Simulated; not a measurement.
# AlGeH (triplet): wB97M-V, HSE06, B2PLYP, RPA-PBE over vertical spin and charge gaps and displaced geometries, cc-pVDZ

How well do these functionals follow the top wave-function level for AlGeH (triplet) over vertical spin and charge gaps and displaced geometries?

Computed with an electronic-structure code, Gaussian basis. Level: cc-pVDZ, all electrons in the functionals, frozen cores in the correlation of double hybrids and RPA.

The runs, in order: wB97M-V, HSE06, B2PLYP, RPA-PBE, at charge 0, triplet; charge 0, singlet; charge 0, quintet; charge 1, doublet; charge 1, quartet; displaced geometry v1; displaced geometry v2 (not every functional at every point).

24 further runs of the same task are left out: 2 for a known fault of the program, 8 that didn't finish, 14 set aside as unsound or not needed.

### 1 The geometry

The geometry is a PBE0/def2-TZVP stationary point (not a proven minimum). No spin-orbit coupling is included. The filled d shell of Ge may be among the frozen orbitals whatever the setting's name suggests; the logs give the count.

3 atoms, charge 0, spin multiplicity 3.

Atoms are counted from 1 here; the program's logs count them from 0.

Bond lengths: Ge1–Al2 2.388 Å, Al2–H3 1.601 Å. Angles: Ge1–Al2–H3 180.0°.

No dispersion term is added; wB97M-V holds VV10 nonlocal correlation. HSE06 is the plane-wave form.

The geometry shown and the zero of energy belong to the point charge 0, triplet. The yardstick, UCCSDT(Q), and other wave-function levels (R restricted, U unrestricted, valence and pair active spaces) come from earlier runs.

### 2 wB97M-V, charge 0, triplet

Input file in.yaml:

```yaml
crystal:
  periodic: [false, false, false]
  atoms:
    - {symbol: Ge, position_ang: [0.000000, 0.000000, 2.125993]}
    - {symbol: Al, position_ang: [0.000000, 0.000000, -0.262451]}
    - {symbol: H, position_ang: [0.000000, 0.000000, -1.863543]}
basis:
  gaussian: {orbitals: cc-pVDZ}
magnetization: {spin_polarized: true, initial_magnetization: 2}
hamiltonian: {xc: {name: wB97M-V}}
output: {orbitals: {seedname: orbitals}}
```

Run with:

```console
> dft run in.yaml --threads 1 --pin off --events-out ev --progress --plain --max-ram 2393MiB
```

What it wrote (excerpt; [...] marks lines left out):

```text
Functional definition: wB97M-V
  name "wB97M-V"
  cite "Mardirossian & Head-Gordon, J. Chem. Phys. 144, 214110 (2016) doi:10.1063/1.4952647"
  cite "Becke, J. Chem. Phys. 107, 8554 (1997) doi:10.1063/1.475007"
  cite "Vydrov & Van Voorhis, J. Chem. Phys. 133, 244103 (2010) doi:10.1063/1.3521275"
  # Of w^i u^j: cxij and so on, Table III.
[...]
  gx(w, u) = 1 - cx + cx01*u + cx10*w
  gss(w, u) = css00 + css04*u^4 + css10*w + css20*w^2 + css43*w^4*u^3
  gos(w, u) = cos00 + cos10*w + (cos20 + cos21*u)*w^2 + (cos60 + cos61*u)*w^6
[...]
      + integral(e_c_pw_mod_opposite_spin*gos(b97_w_opposite, b97_u_opposite)) + vv10(b, c)
553 factors; integrals over basis functions are off by at most 1.0e-3 eV
166 factors; integrals over basis functions are off by at most 8.9e-6 eV
[...]
mean field -63125.00541111 eV, -2319.8011611929 hartree, gradient 3.6e-5 eV, S^2 2.002649; 0 other end points of the search recorded, 0 dependent functions left out
reference -63125.00544657 eV, -2319.8011624961 hartree; 24, 22 occupied and 26, 28 virtual orbitals, 553 factors
Total energy: -63125.00544657 eV, -2319.8011624961 hartree
```

Wall time 11 s (1 thread of Arm Neoverse V1, shared host).

From the report: ⟨S²⟩ of the determinant 2.003 (pure triplet: 2.00).

### 3 wB97M-V, charge 0, singlet

in.yaml: that of step 2 with these lines changed.

```diff
@@ -8,4 +8,4 @@
   gaussian: {orbitals: cc-pVDZ}
-magnetization: {spin_polarized: true, initial_magnetization: 2}
+magnetization: {spin_polarized: true, initial_magnetization: 0}
 hamiltonian: {xc: {name: wB97M-V}}
-output: {orbitals: {seedname: orbitals}}
+output: {forces: true, orbitals: {seedname: orbitals}}
```

Same command.

What it wrote (excerpt; [...] marks lines left out):

```text
Functional definition: wB97M-V
  name "wB97M-V"
  cite "Mardirossian & Head-Gordon, J. Chem. Phys. 144, 214110 (2016) doi:10.1063/1.4952647"
  cite "Becke, J. Chem. Phys. 107, 8554 (1997) doi:10.1063/1.475007"
  cite "Vydrov & Van Voorhis, J. Chem. Phys. 133, 244103 (2010) doi:10.1063/1.3521275"
  # Of w^i u^j: cxij and so on, Table III.
[...]
  gx(w, u) = 1 - cx + cx01*u + cx10*w
  gss(w, u) = css00 + css04*u^4 + css10*w + css20*w^2 + css43*w^4*u^3
  gos(w, u) = cos00 + cos10*w + (cos20 + cos21*u)*w^2 + (cos60 + cos61*u)*w^6
[...]
      + integral(e_c_pw_mod_opposite_spin*gos(b97_w_opposite, b97_u_opposite)) + vv10(b, c)
553 factors; integrals over basis functions are off by at most 1.0e-3 eV
166 factors; integrals over basis functions are off by at most 8.9e-6 eV
[...]
mean field -63124.77679927 eV, -2319.7927598625 hartree, gradient 2.6e-5 eV, S^2 1.003079; 5 other end points of the search recorded, 0 dependent functions left out
[...]
reference -63124.77683513 eV, -2319.7927611806 hartree; 23, 23 occupied and 27, 27 virtual orbitals, 553 factors
Total energy: -63124.77683513 eV, -2319.7927611806 hartree
Atom 0 at     0.000000     0.000000     2.125993 Å, force    -0.000000     0.000000     0.027040 eV/Å
Atom 1 at     0.000000     0.000000    -0.262451 Å, force     0.000000    -0.000000    -0.055097 eV/Å
Atom 2 at     0.000000     0.000000    -1.863543 Å, force    -0.000000     0.000000     0.028056 eV/Å
Dipole moment:    -0.000000     0.000000    -0.359688 e Å
```

Run time: 33 s. Hardware: 1 thread of Arm Neoverse V1, shared host.

From the report: ⟨S²⟩ of the determinant 1.003 (pure singlet: 0.00). The determinant is far from a pure spin state, so its energy mixes those of several spin states (harmless only where they are near-degenerate, as at dissociation).

From charge 0, triplet: +5.3 kcal/mol.

### 4 wB97M-V, charge 0, quintet

in.yaml: that of step 3 with these lines changed.

```diff
@@ -8,3 +8,3 @@
   gaussian: {orbitals: cc-pVDZ}
-magnetization: {spin_polarized: true, initial_magnetization: 0}
+magnetization: {spin_polarized: true, initial_magnetization: 4}
 hamiltonian: {xc: {name: wB97M-V}}
```

The command is unchanged.

What it wrote (excerpt; [...] marks lines left out):

```text
Functional definition: wB97M-V
  name "wB97M-V"
  cite "Mardirossian & Head-Gordon, J. Chem. Phys. 144, 214110 (2016) doi:10.1063/1.4952647"
  cite "Becke, J. Chem. Phys. 107, 8554 (1997) doi:10.1063/1.475007"
  cite "Vydrov & Van Voorhis, J. Chem. Phys. 133, 244103 (2010) doi:10.1063/1.3521275"
  # Of w^i u^j: cxij and so on, Table III.
[...]
  gx(w, u) = 1 - cx + cx01*u + cx10*w
  gss(w, u) = css00 + css04*u^4 + css10*w + css20*w^2 + css43*w^4*u^3
  gos(w, u) = cos00 + cos10*w + (cos20 + cos21*u)*w^2 + (cos60 + cos61*u)*w^6
[...]
      + integral(e_c_pw_mod_opposite_spin*gos(b97_w_opposite, b97_u_opposite)) + vv10(b, c)
553 factors; integrals over basis functions are off by at most 1.0e-3 eV
166 factors; integrals over basis functions are off by at most 8.9e-6 eV
[...]
mean field -63121.76604724 eV, -2319.6821167663 hartree, gradient 1.8e-6 eV, S^2 6.003470; 4 other end points of the search recorded, 0 dependent functions left out
[...]
reference -63121.76608107 eV, -2319.6821180096 hartree; 25, 21 occupied and 25, 29 virtual orbitals, 553 factors
Total energy: -63121.76608107 eV, -2319.6821180096 hartree
Atom 0 at     0.000000     0.000000     2.125993 Å, force     0.000000    -0.000000     0.887341 eV/Å
Atom 1 at     0.000000     0.000000    -0.262451 Å, force     0.000000    -0.000000    -1.421237 eV/Å
Atom 2 at     0.000000     0.000000    -1.863543 Å, force    -0.000000     0.000000     0.533896 eV/Å
Dipole moment:    -0.000000     0.000000     0.122955 e Å
```

Wall time 39 s (1 thread of Arm Neoverse V1, shared host).

From the report: ⟨S²⟩ of the determinant 6.003 (pure quintet: 6.00).

From charge 0, triplet: +74.7 kcal/mol.

### 5 wB97M-V, charge 1, doublet

in.yaml: that of step 4 with these lines changed.

```diff
@@ -8,4 +8,5 @@
   gaussian: {orbitals: cc-pVDZ}
-magnetization: {spin_polarized: true, initial_magnetization: 4}
+total_charge: 1
+magnetization: {spin_polarized: true, initial_magnetization: 1}
 hamiltonian: {xc: {name: wB97M-V}}
-output: {forces: true, orbitals: {seedname: orbitals}}
+output: {orbitals: {seedname: orbitals}}
```

The command is unchanged.

What it wrote (excerpt; [...] marks lines left out):

```text
Functional definition: wB97M-V
  name "wB97M-V"
  cite "Mardirossian & Head-Gordon, J. Chem. Phys. 144, 214110 (2016) doi:10.1063/1.4952647"
  cite "Becke, J. Chem. Phys. 107, 8554 (1997) doi:10.1063/1.475007"
  cite "Vydrov & Van Voorhis, J. Chem. Phys. 133, 244103 (2010) doi:10.1063/1.3521275"
  # Of w^i u^j: cxij and so on, Table III.
[...]
  gx(w, u) = 1 - cx + cx01*u + cx10*w
  gss(w, u) = css00 + css04*u^4 + css10*w + css20*w^2 + css43*w^4*u^3
  gos(w, u) = cos00 + cos10*w + (cos20 + cos21*u)*w^2 + (cos60 + cos61*u)*w^6
[...]
      + integral(e_c_pw_mod_opposite_spin*gos(b97_w_opposite, b97_u_opposite)) + vv10(b, c)
553 factors; integrals over basis functions are off by at most 1.0e-3 eV
166 factors; integrals over basis functions are off by at most 8.9e-6 eV
[...]
mean field -63117.63010079 eV, -2319.5301235377 hartree, gradient 1.1e-5 eV, S^2 0.751840; 1 other end points of the search recorded, 0 dependent functions left out
reference -63117.63013973 eV, -2319.5301249687 hartree; 23, 22 occupied and 27, 28 virtual orbitals, 553 factors
Total energy: -63117.63013973 eV, -2319.5301249687 hartree
```

It took 14 s on 1 thread of Arm Neoverse V1, shared host.

From the report: ⟨S²⟩ of the determinant 0.752 (pure doublet: 0.75).

From charge 0, triplet: +170.1 kcal/mol.

### 6 wB97M-V, charge 1, quartet

in.yaml: that of step 5 with these lines changed.

```diff
@@ -9,3 +9,3 @@
 total_charge: 1
-magnetization: {spin_polarized: true, initial_magnetization: 1}
+magnetization: {spin_polarized: true, initial_magnetization: 3}
 hamiltonian: {xc: {name: wB97M-V}}
```

Launched as before.

What it wrote (excerpt; [...] marks lines left out):

```text
Functional definition: wB97M-V
  name "wB97M-V"
  cite "Mardirossian & Head-Gordon, J. Chem. Phys. 144, 214110 (2016) doi:10.1063/1.4952647"
  cite "Becke, J. Chem. Phys. 107, 8554 (1997) doi:10.1063/1.475007"
  cite "Vydrov & Van Voorhis, J. Chem. Phys. 133, 244103 (2010) doi:10.1063/1.3521275"
  # Of w^i u^j: cxij and so on, Table III.
[...]
  gx(w, u) = 1 - cx + cx01*u + cx10*w
  gss(w, u) = css00 + css04*u^4 + css10*w + css20*w^2 + css43*w^4*u^3
  gos(w, u) = cos00 + cos10*w + (cos20 + cos21*u)*w^2 + (cos60 + cos61*u)*w^6
[...]
      + integral(e_c_pw_mod_opposite_spin*gos(b97_w_opposite, b97_u_opposite)) + vv10(b, c)
553 factors; integrals over basis functions are off by at most 1.0e-3 eV
166 factors; integrals over basis functions are off by at most 8.9e-6 eV
[...]
mean field -63116.59371631 eV, -2319.4920371107 hartree, gradient 5.2e-5 eV, S^2 3.756105; 0 other end points of the search recorded, 0 dependent functions left out
reference -63116.59375275 eV, -2319.4920384499 hartree; 24, 21 occupied and 26, 29 virtual orbitals, 553 factors
Total energy: -63116.59375275 eV, -2319.4920384499 hartree
```

Run time: 11 s. Hardware: 1 thread of Arm Neoverse V1, shared host.

From the report: ⟨S²⟩ of the determinant 3.756 (pure quartet: 3.75).

From charge 0, triplet: +194.0 kcal/mol.

### 7 wB97M-V, displaced geometry v1

Input file in.yaml:

```yaml
crystal:
  periodic: [false, false, false]
  atoms:
    - {symbol: Ge, position_ang: [-0.015433, -0.009008, 2.147633]}
    - {symbol: Al, position_ang: [-0.016266, -0.025151, -0.251964]}
    - {symbol: H, position_ang: [0.031698, 0.034159, -1.895669]}
basis:
  gaussian: {orbitals: cc-pVDZ}
magnetization: {spin_polarized: true, initial_magnetization: 2}
hamiltonian: {xc: {name: wB97M-V}}
output: {forces: true, orbitals: {seedname: orbitals}}
```

Same command.

What it wrote (excerpt; [...] marks lines left out):

```text
Functional definition: wB97M-V
  name "wB97M-V"
  cite "Mardirossian & Head-Gordon, J. Chem. Phys. 144, 214110 (2016) doi:10.1063/1.4952647"
  cite "Becke, J. Chem. Phys. 107, 8554 (1997) doi:10.1063/1.475007"
  cite "Vydrov & Van Voorhis, J. Chem. Phys. 133, 244103 (2010) doi:10.1063/1.3521275"
  # Of w^i u^j: cxij and so on, Table III.
[...]
  gx(w, u) = 1 - cx + cx01*u + cx10*w
  gss(w, u) = css00 + css04*u^4 + css10*w + css20*w^2 + css43*w^4*u^3
  gos(w, u) = cos00 + cos10*w + (cos20 + cos21*u)*w^2 + (cos60 + cos61*u)*w^6
[...]
      + integral(e_c_pw_mod_opposite_spin*gos(b97_w_opposite, b97_u_opposite)) + vv10(b, c)
553 factors; integrals over basis functions are off by at most 9.4e-4 eV
166 factors; integrals over basis functions are off by at most 9.1e-6 eV
[...]
mean field -63124.99220805 eV, -2319.8006759894 hartree, gradient 4.4e-5 eV, S^2 2.002730; 0 other end points of the search recorded, 0 dependent functions left out
[...]
reference -63124.99224351 eV, -2319.8006772926 hartree; 24, 22 occupied and 26, 28 virtual orbitals, 553 factors
Total energy: -63124.99224351 eV, -2319.8006772926 hartree
Atom 0 at    -0.015433    -0.009008     2.147633 Å, force    -0.009046    -0.013635    -0.083567 eV/Å
Atom 1 at    -0.016266    -0.025151    -0.251964 Å, force     0.036903     0.050889    -0.419995 eV/Å
Atom 2 at     0.031698     0.034159    -1.895669 Å, force    -0.027857    -0.037255     0.503562 eV/Å
Dipole moment:    -0.005327    -0.009929    -0.354421 e Å
```

Wall time 12 s (1 thread of Arm Neoverse V1, shared host).

From the report: ⟨S²⟩ of the determinant 2.003 (pure triplet: 2.00).

From charge 0, triplet: +0.3 kcal/mol.

### 8 wB97M-V, displaced geometry v2

Input file in.yaml:

```yaml
crystal:
  periodic: [false, false, false]
  atoms:
    - {symbol: Ge, position_ang: [0.084376, 0.005225, 2.120991]}
    - {symbol: Al, position_ang: [-0.080498, 0.013599, -0.255859]}
    - {symbol: H, position_ang: [-0.003878, -0.018825, -1.865132]}
basis:
  gaussian: {orbitals: cc-pVDZ}
magnetization: {spin_polarized: true, initial_magnetization: 2}
hamiltonian: {xc: {name: wB97M-V}}
output: {forces: true, orbitals: {seedname: orbitals}}
```

Same command.

What it wrote (excerpt; [...] marks lines left out):

```text
Functional definition: wB97M-V
  name "wB97M-V"
  cite "Mardirossian & Head-Gordon, J. Chem. Phys. 144, 214110 (2016) doi:10.1063/1.4952647"
  cite "Becke, J. Chem. Phys. 107, 8554 (1997) doi:10.1063/1.475007"
  cite "Vydrov & Van Voorhis, J. Chem. Phys. 133, 244103 (2010) doi:10.1063/1.3521275"
  # Of w^i u^j: cxij and so on, Table III.
[...]
  gx(w, u) = 1 - cx + cx01*u + cx10*w
  gss(w, u) = css00 + css04*u^4 + css10*w + css20*w^2 + css43*w^4*u^3
  gos(w, u) = cos00 + cos10*w + (cos20 + cos21*u)*w^2 + (cos60 + cos61*u)*w^6
[...]
      + integral(e_c_pw_mod_opposite_spin*gos(b97_w_opposite, b97_u_opposite)) + vv10(b, c)
553 factors; integrals over basis functions are off by at most 9.8e-4 eV
166 factors; integrals over basis functions are off by at most 9.7e-6 eV
[...]
mean field -63124.99912394 eV, -2319.8009301435 hartree, gradient 5.1e-5 eV, S^2 2.002703; 0 other end points of the search recorded, 0 dependent functions left out
[...]
reference -63124.99915936 eV, -2319.8009314451 hartree; 24, 22 occupied and 26, 28 virtual orbitals, 553 factors
Total energy: -63124.99915936 eV, -2319.8009314451 hartree
Atom 0 at     0.084376     0.005225     2.120991 Å, force    -0.031901     0.007199     0.070773 eV/Å
Atom 1 at    -0.080498     0.013599    -0.255859 Å, force     0.092522    -0.020846    -0.202017 eV/Å
Atom 2 at    -0.003878    -0.018825    -1.865132 Å, force    -0.060621     0.013647     0.131244 eV/Å
Dipole moment:    -0.045397     0.005281    -0.371461 e Å
```

Run time: 13 s. Hardware: 1 thread of Arm Neoverse V1, shared host.

From the report: ⟨S²⟩ of the determinant 2.003 (pure triplet: 2.00).

From charge 0, triplet: +0.1 kcal/mol.

### 9 HSE06, charge 0, triplet

Input file in.yaml:

```yaml
crystal:
  periodic: [false, false, false]
  atoms:
    - {symbol: Ge, position_ang: [0.000000, 0.000000, 2.125993]}
    - {symbol: Al, position_ang: [0.000000, 0.000000, -0.262451]}
    - {symbol: H, position_ang: [0.000000, 0.000000, -1.863543]}
basis:
  gaussian: {orbitals: cc-pVDZ}
magnetization: {spin_polarized: true, initial_magnetization: 2}
hamiltonian: {xc: {name: HSE06}}
```

Launched as before.

What it wrote (excerpt; [...] marks lines left out):

```text
Functional definition: HSE06
  name "HSE06"
  cite "Heyd, Scuseria & Ernzerhof, J. Chem. Phys. 118, 8207 (2003) doi:10.1063/1.1564060"
  cite "Krukau, Vydrov, Izmaylov & Scuseria, J. Chem. Phys. 125, 224106 (2006) doi:10.1063/1.2404663"
  cite "Heyd & Scuseria, J. Chem. Phys. 120, 7274 (2004) doi:10.1063/1.1668634"
  cite "Ernzerhof & Perdew, J. Chem. Phys. 109, 3313 (1998) doi:10.1063/1.476928"
  cite "Perdew, Burke & Ernzerhof, Phys. Rev. Lett. 77, 3865 (1996) doi:10.1103/PhysRevLett.77.3865"
  parent pbe
[...]
  # The whole range is PBE's own exchange, as in plane waves. The composition of these papers is wPBEh.
[...]
553 factors; integrals over basis functions are off by at most 1.0e-3 eV
54 factors; integrals over basis functions are off by at most 1.1e-6 eV
[...]
mean field -63118.33224040 eV, -2319.5559266925 hartree, gradient 3.9e-5 eV, S^2 2.005044; 0 other end points of the search recorded, 0 dependent functions left out
reference -63118.33227493 eV, -2319.5559279616 hartree; 24, 22 occupied and 26, 28 virtual orbitals, 553 factors
Total energy: -63118.33227493 eV, -2319.5559279616 hartree
```

It took 2.5 s on 1 thread of Arm Neoverse V1, shared host.

From the report: ⟨S²⟩ of the determinant 2.005 (pure triplet: 2.00).

### 10 HSE06, charge 0, singlet

in.yaml: that of step 9 with these lines changed.

```diff
@@ -8,3 +8,3 @@
   gaussian: {orbitals: cc-pVDZ}
-magnetization: {spin_polarized: true, initial_magnetization: 2}
+magnetization: {spin_polarized: true, initial_magnetization: 0}
 hamiltonian: {xc: {name: HSE06}}
```

Launched as before.

What it wrote (excerpt; [...] marks lines left out):

```text
Functional definition: HSE06
  name "HSE06"
  cite "Heyd, Scuseria & Ernzerhof, J. Chem. Phys. 118, 8207 (2003) doi:10.1063/1.1564060"
  cite "Krukau, Vydrov, Izmaylov & Scuseria, J. Chem. Phys. 125, 224106 (2006) doi:10.1063/1.2404663"
  cite "Heyd & Scuseria, J. Chem. Phys. 120, 7274 (2004) doi:10.1063/1.1668634"
  cite "Ernzerhof & Perdew, J. Chem. Phys. 109, 3313 (1998) doi:10.1063/1.476928"
  cite "Perdew, Burke & Ernzerhof, Phys. Rev. Lett. 77, 3865 (1996) doi:10.1103/PhysRevLett.77.3865"
  parent pbe
[...]
  # The whole range is PBE's own exchange, as in plane waves. The composition of these papers is wPBEh.
[...]
553 factors; integrals over basis functions are off by at most 1.0e-3 eV
54 factors; integrals over basis functions are off by at most 1.1e-6 eV
[...]
mean field -63118.10769408 eV, -2319.5476747673 hartree, gradient 2.0e-5 eV, S^2 1.006593; 6 other end points of the search recorded, 0 dependent functions left out
reference -63118.10772660 eV, -2319.5476759627 hartree; 23, 23 occupied and 27, 27 virtual orbitals, 553 factors
Total energy: -63118.10772660 eV, -2319.5476759627 hartree
```

It took 11 s on 1 thread of Arm Neoverse V1, shared host.

From the report: ⟨S²⟩ of the determinant 1.007 (pure singlet: 0.00). The determinant is far from a pure spin state, so its energy mixes those of several spin states (harmless only where they are near-degenerate, as at dissociation).

From charge 0, triplet: +5.2 kcal/mol.

### 11 HSE06, charge 1, doublet

in.yaml: that of step 10 with these lines changed.

```diff
@@ -8,3 +8,4 @@
   gaussian: {orbitals: cc-pVDZ}
-magnetization: {spin_polarized: true, initial_magnetization: 0}
+total_charge: 1
+magnetization: {spin_polarized: true, initial_magnetization: 1}
 hamiltonian: {xc: {name: HSE06}}
```

The command is unchanged.

What it wrote (excerpt; [...] marks lines left out):

```text
Functional definition: HSE06
  name "HSE06"
  cite "Heyd, Scuseria & Ernzerhof, J. Chem. Phys. 118, 8207 (2003) doi:10.1063/1.1564060"
  cite "Krukau, Vydrov, Izmaylov & Scuseria, J. Chem. Phys. 125, 224106 (2006) doi:10.1063/1.2404663"
  cite "Heyd & Scuseria, J. Chem. Phys. 120, 7274 (2004) doi:10.1063/1.1668634"
  cite "Ernzerhof & Perdew, J. Chem. Phys. 109, 3313 (1998) doi:10.1063/1.476928"
  cite "Perdew, Burke & Ernzerhof, Phys. Rev. Lett. 77, 3865 (1996) doi:10.1103/PhysRevLett.77.3865"
  parent pbe
[...]
  # The whole range is PBE's own exchange, as in plane waves. The composition of these papers is wPBEh.
[...]
553 factors; integrals over basis functions are off by at most 1.0e-3 eV
54 factors; integrals over basis functions are off by at most 1.1e-6 eV
[...]
mean field -63110.69659642 eV, -2319.2753219517 hartree, gradient 4.7e-6 eV, S^2 0.752827; 2 other end points of the search recorded, 0 dependent functions left out
reference -63110.69663158 eV, -2319.2753232440 hartree; 23, 22 occupied and 27, 28 virtual orbitals, 553 factors
Total energy: -63110.69663158 eV, -2319.2753232440 hartree
```

It took 4.3 s on 1 thread of Arm Neoverse V1, shared host.

From the report: ⟨S²⟩ of the determinant 0.753 (pure doublet: 0.75).

From charge 0, triplet: +176.1 kcal/mol.

### 12 B2PLYP, charge 0, triplet

in.yaml: that of step 11 with these lines changed.

```diff
@@ -8,4 +8,4 @@
   gaussian: {orbitals: cc-pVDZ}
-total_charge: 1
-magnetization: {spin_polarized: true, initial_magnetization: 1}
-hamiltonian: {xc: {name: HSE06}}
+magnetization: {spin_polarized: true, initial_magnetization: 2}
+hamiltonian: {xc: {name: B2PLYP}}
+correlation: {electrons: outside_noble_gas}
```

The command is unchanged.

What it wrote (excerpt; [...] marks lines left out):

```text
Functional definition: B2PLYP
  name "B2PLYP"
  cite "Grimme, J. Chem. Phys. 124, 034108 (2006) doi:10.1063/1.2148954"
  cite "Becke, Phys. Rev. A 38, 3098 (1988) doi:10.1103/PhysRevA.38.3098"
  cite "Lee, Yang & Parr, Phys. Rev. B 37, 785 (1988) doi:10.1103/PhysRevB.37.785"
[...]
553 factors; integrals over basis functions are off by at most 1.0e-3 eV
[...]
mean field -63112.92125511 eV, -2319.3570766507 hartree, gradient 6.0e-6 eV, S^2 2.005651; 0 other end points of the search recorded, 0 dependent functions left out
19 core orbitals not correlated: weight in the atoms' cores, before any rotation towards them, 1.000 or more for the frozen orbitals, at most 0.000 for the correlated occupied ones
reference -63112.92138402 eV, -2319.3570813882 hartree; 5, 3 occupied and 26, 28 virtual orbitals, 553 factors
second order -3.98495782 eV of doubles, -0.00000000 eV of singles
Total energy: -63113.99732263 eV, -2319.3966214029 hartree
```

Wall time 2.2 s (1 thread of Arm Neoverse V1, shared host).

From the report: ⟨S²⟩ of the determinant 2.006 (pure triplet: 2.00).

(Continued in part 2 of 2.)
